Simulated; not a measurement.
# InH3+ (doublet): one geometry, many settings at distance In1–H3 = 2.011 Å, part 2 of 2

Gaussian basis; the settings change from run to run.

### Step 6. MRCISD+Q(5,3)/def2-SVP

Contents of in.yaml:

```yaml
crystal:
  periodic: [false, false, false]
  atoms:
    - {symbol: In, position_ang: [0.000000, -0.018570, 0.003474]}
    - {symbol: H, position_ang: [0.000000, 2.333269, -0.065514]}
    - {symbol: H, position_ang: [0.000000, -0.169831, -2.001829]}
    - {symbol: H, position_ang: [0.000000, -0.048116, 1.671596]}
basis:
  gaussian: {orbitals: def2-SVP}
total_charge: 1
magnetization: {spin_polarized: false, initial_magnetization: 1}
correlation: {method: fic_mrcisd_q, electrons: outside_noble_gas, active_space: {window: {electrons: 5, orbitals: 3}}}
scf: {lower_state_search: off}
```

Launch:

```console
$ dft run in.yaml --threads 1 --pin off --events-out ev --progress --plain --max-ram 2393MiB
```

Output (excerpt; [...] marks lines left out):

```text
Functional definition: HF
  name "HF"
  cite "Fock, Z. Phys. 61, 126 (1930) doi:10.1007/BF01340294"
  parent pbe
[...]
492 factors; integrals over basis functions are off by at most 6.8e-4 eV
[...]
mean field -5185.58638735 eV, -190.5667848186 hartree, gradient 2.7e-6 eV, S^2 0.750000; 0 other end points of the search recorded, 0 dependent functions left out
reference -5185.58638735 eV, -190.5667848186 hartree; 12, 11 occupied and 29, 30 virtual orbitals, 492 factors
state -5185.58638735 eV, -190.5667848186 hartree
contracted CI cycle   1: correlation 0.00000000 eV, 0.0000000000 hartree, residual 8.95e0 eV
contracted CI cycle   2: correlation -1.69637015 eV, -0.0623404533 hartree, residual 2.36e0 eV
contracted CI cycle   3: correlation -1.81494456 eV, -0.0666979822 hartree, residual 7.32e-1 eV
contracted CI cycle   4: correlation -1.83077681 eV, -0.0672798068 hartree, residual 3.00e-1 eV
contracted CI cycle   5: correlation -1.83293649 eV, -0.0673591736 hartree, residual 9.96e-2 eV
contracted CI cycle   6: correlation -1.83323127 eV, -0.0673700065 hartree, residual 3.94e-2 eV
contracted CI cycle   7: correlation -1.83326532 eV, -0.0673712580 hartree, residual 1.30e-2 eV
contracted CI cycle   8: correlation -1.83326915 eV, -0.0673713985 hartree, residual 3.77e-3 eV
contracted CI cycle   9: correlation -1.83326949 eV, -0.0673714112 hartree, residual 1.14e-3 eV
contracted CI cycle  10: correlation -1.83326952 eV, -0.0673714122 hartree, residual 3.63e-4 eV
state -5185.58638735 eV, -190.5667848186 hartree; corrected -5187.53821590 eV, -190.6385131947 hartree
Total energy: -5187.53821590 eV, -190.6385131947 hartree
Checks for a lower state left out: stability, starts, cluster_reference, orbital_swaps, neighbouring_geometries, increment
```

Run time: 0.45 s. Hardware: 1 thread of Intel Xeon 6975P-C, shared host.

From the report: 3 determinants; active occupations 2.00, 2.00, 1.00.

### Step 7. HF/def2-SVP

Changes to in.yaml since step 6:

```diff
@@ -8,6 +8,7 @@
 basis:
-  gaussian: {orbitals: def2-SVP}
+  gaussian: {orbitals: def2-SVP, fitting: {mean_field: def2-universal-jkfit}}
 total_charge: 1
 magnetization: {spin_polarized: false, initial_magnetization: 1}
-correlation: {method: fic_mrcisd_q, electrons: outside_noble_gas, active_space: {window: {electrons: 5, orbitals: 3}}}
+hamiltonian: {xc: hf}
 scf: {lower_state_search: off}
+output: {orbitals: {seedname: orbitals}}
```

Same command.

Output:

```text
Functional definition: HF
  name "HF"
  cite "Fock, Z. Phys. 61, 126 (1930) doi:10.1007/BF01340294"
  parent pbe
  exchange = exact_x
  correlation = 0
these checks for a lower state are left out or cut short: stability, starts, cluster_reference, orbital_swaps, neighbouring_geometries, increment
272 factors; integrals over basis functions are off by at most 5.3e-1 eV
mean field evaluation 1: about -5184.6241 eV, gradient 7.9e0 eV
mean field evaluation 2: about -5185.4758 eV, gradient 2.8e0 eV
mean field evaluation 4: about -5185.5862 eV, gradient 1.7e-1 eV
mean field -5185.58648490 eV, -190.5667884034 hartree, gradient 1.7e-6 eV, S^2 0.750000; 0 other end points of the search recorded, 0 dependent functions left out
reference -5185.58648490 eV, -190.5667884034 hartree; 12, 11 occupied and 29, 30 virtual orbitals, 272 factors
Total energy: -5185.58648490 eV, -190.5667884034 hartree
Checks for a lower state left out: stability, starts, cluster_reference, orbital_swaps, neighbouring_geometries, increment
```

It took 0.09 s on 1 thread of Intel Xeon 6975P-C, shared host.

### Step 8. NEVPT2(3,5)/def2-SVP

Contents of in.yaml:

```yaml
crystal:
  periodic: [false, false, false]
  atoms:
    - {symbol: In, position_ang: [0.000000, -0.018570, 0.003474]}
    - {symbol: H, position_ang: [0.000000, 2.333269, -0.065514]}
    - {symbol: H, position_ang: [0.000000, -0.169831, -2.001829]}
    - {symbol: H, position_ang: [0.000000, -0.048116, 1.671596]}
basis:
  gaussian: {orbitals: def2-SVP}
total_charge: 1
magnetization: {spin_polarized: false, initial_magnetization: 1}
correlation: {method: sc_nevpt2, electrons: outside_noble_gas, active_space: {window: {electrons: 3, orbitals: 5}, states: [{multiplicity: 2, weights: [0.5, 1, 1, 1]}], root: 0}}
```

The command is unchanged.

Output (excerpt; [...] marks lines left out):

```text
Functional definition: HF
  name "HF"
  cite "Fock, Z. Phys. 61, 126 (1930) doi:10.1007/BF01340294"
  parent pbe
[...]
870 factors; integrals over basis functions are off by at most 2.5e-7 eV
[...]
mean field -5185.58645230 eV, -190.5667872053 hartree, gradient 3.2e-6 eV, S^2 0.750000; 0 other end points of the search recorded, 0 dependent functions left out
reference -5185.58645230 eV, -190.5667872053 hartree; 12, 11 occupied and 29, 30 virtual orbitals, 870 factors
state -5185.98041783 eV, -190.5812651714 hartree
state -5182.74144757 eV, -190.4622352098 hartree
state -5181.19323725 eV, -190.4053395301 hartree
state -5180.60756267 eV, -190.3838163863 hartree
state -5185.98041783 eV, -190.5812651714 hartree; corrected -5187.13416270 eV, -190.6236645134 hartree
state -5182.74144757 eV, -190.4622352098 hartree; corrected -5183.82139210 eV, -190.5019224393 hartree
state -5181.19323725 eV, -190.4053395301 hartree; corrected -5182.17889157 eV, -190.4415616583 hartree
state -5180.60756267 eV, -190.3838163863 hartree; corrected -5181.59373339 eV, -190.4200574918 hartree
Total energy: -5187.13416270 eV, -190.6236645134 hartree
```

Run time: 1.2 s. Hardware: 1 thread of Intel Xeon 6975P-C, shared host.

From the report: 28 determinants; active occupations (of the averaged states) 1.26, 1.06, 0.32, 0.29, 0.08.

### Step 9. MP2 on ROHF/def2-SVPD

Contents of in.yaml:

```yaml
crystal:
  periodic: [false, false, false]
  atoms:
    - {symbol: In, position_ang: [0.000000, -0.018570, 0.003474]}
    - {symbol: H, position_ang: [0.000000, 2.333269, -0.065514]}
    - {symbol: H, position_ang: [0.000000, -0.169831, -2.001829]}
    - {symbol: H, position_ang: [0.000000, -0.048116, 1.671596]}
basis:
  gaussian: {orbitals: def2-SVPD}
total_charge: 1
magnetization: {spin_polarized: false, initial_magnetization: 1}
correlation: {method: mp2, electrons: valence}
```

Same command.

Output:

```text
Functional definition: HF
  name "HF"
  cite "Fock, Z. Phys. 61, 126 (1930) doi:10.1007/BF01340294"
  parent pbe
  exchange = exact_x
  correlation = 0
663 factors; integrals over basis functions are off by at most 3.5e-4 eV
mean field evaluation 1: about -5184.6370 eV, gradient 7.9e0 eV
mean field evaluation 2: about -5184.6426 eV, gradient 7.9e0 eV
mean field evaluation 4: about -5185.6196 eV, gradient 6.8e-1 eV
mean field evaluation 8: about -5185.6228 eV, gradient 1.8e-1 eV
mean field -5185.62315182 eV, -190.5681358877 hartree, gradient 1.9e-6 eV, S^2 0.750000; 0 other end points of the search recorded, 0 dependent functions left out
mean field evaluation 16: about -5185.4515 eV, gradient 2.8e0 eV
mean field evaluation 32: about -5185.3253 eV, gradient 1.9e0 eV
4 core orbitals not correlated: weight in the atoms' cores, before any rotation towards them, 1.000 or more for the frozen orbitals, at most 0.000 for the correlated occupied ones
reference -5185.62315182 eV, -190.5681358877 hartree; 8, 7 occupied and 44, 45 virtual orbitals, 663 factors
second order -2.21465250 eV of doubles, -0.00647272 eV of singles
Total energy: -5187.84427704 eV, -190.6497607341 hartree
```

Wall time 0.66 s (1 thread of Intel Xeon 6975P-C, shared host).

### Step 10. MP2 on UHF/def2-mTZVP

Changes to in.yaml since step 9:

```diff
@@ -8,5 +8,5 @@
 basis:
-  gaussian: {orbitals: def2-SVPD}
+  gaussian: {orbitals: def2-mTZVP}
 total_charge: 1
-magnetization: {spin_polarized: false, initial_magnetization: 1}
-correlation: {method: mp2, electrons: valence}
+magnetization: {spin_polarized: true, initial_magnetization: 1}
+correlation: {method: mp2, electrons: all}
```

Launched as before.

Output:

```text
Functional definition: HF
  name "HF"
  cite "Fock, Z. Phys. 61, 126 (1930) doi:10.1007/BF01340294"
  parent pbe
  exchange = exact_x
  correlation = 0
546 factors; integrals over basis functions are off by at most 2.1e-4 eV
mean field evaluation 1: about -5184.6385 eV, gradient 6.8e0 eV
mean field evaluation 2: about -5184.6636 eV, gradient 6.8e0 eV
mean field evaluation 4: about -5185.6135 eV, gradient 6.4e-1 eV
mean field evaluation 8: about -5185.6256 eV, gradient 1.2e-1 eV
mean field evaluation 16: about -5184.4380 eV, gradient 6.2e0 eV
mean field -5185.62625813 eV, -190.5682500427 hartree, gradient 2.0e-6 eV, S^2 0.758482; 2 other end points of the search recorded, 0 dependent functions left out
reference -5185.62625813 eV, -190.5682500427 hartree; 12, 11 occupied and 33, 34 virtual orbitals, 546 factors
second order -3.61951103 eV of doubles, -0.00000000 eV of singles
Total energy: -5189.24576916 eV, -190.7012646195 hartree
```

Run time: 0.57 s. Hardware: 1 thread of Intel Xeon 6975P-C, shared host.

From the report: ⟨S²⟩ of the determinant 0.758 (pure doublet: 0.75).

### Step 11. The runs in one table

Where basis and cores are those of an earlier FCI/def2-SVP run (-5187.5024 eV), and the state is the same kind, the miss against it is given. † marks a result that the program doubts.

```tsv
level	correlated	functions	energy (eV)	from FCI (meV)	time
MP2 on UHF/def2-mTZVP	outside noble gas	45	-5186.7480		0.66 s
MRCISD+Q(relaxed)(5,4)/def2-SVP †	outside noble gas	41	-5187.5430	-40.5	3.1 s
CCSDT on UHF/def2-SVP	outside noble gas	41	-5187.5024	0.0	2.2 s
CISD/def2-SVP	valence	41	-5188.1324		2.8 s
MRCISD+Q(5,3)/def2-SVP	outside noble gas	41	-5187.5382	-35.8	0.45 s
HF/def2-SVP		41	-5185.5865	1915.9	0.09 s
NEVPT2(3,5)/def2-SVP (lowest root of an average)	outside noble gas	41	-5187.1342		1.2 s
MP2 on ROHF/def2-SVPD	valence	56	-5187.8443		0.66 s
MP2 on UHF/def2-mTZVP	all	45	-5189.2458		0.57 s
```

### Step 12. Outcome

The summary covers parts 1 to 2.

| quantity | value |
| --- | --- |
| runs | 9 |
| quickest | HF/def2-SVP, 0.09 s |
| slowest | MRCISD+Q(relaxed)(5,4)/def2-SVP †, 3.1 s |

What this shows: Total energies in different bases, with other cores or another treatment of relativity can't be set against each other. MRCISD+Q(relaxed)(5,4)/def2-SVP † took 35 times as long as HF/def2-SVP; the jobs differ in more than the method. Among the correlated runs with a miss given, it spans -41 to +0 meV. Hartree-Fock, CASSCF and CASCI lack dynamic correlation by design.
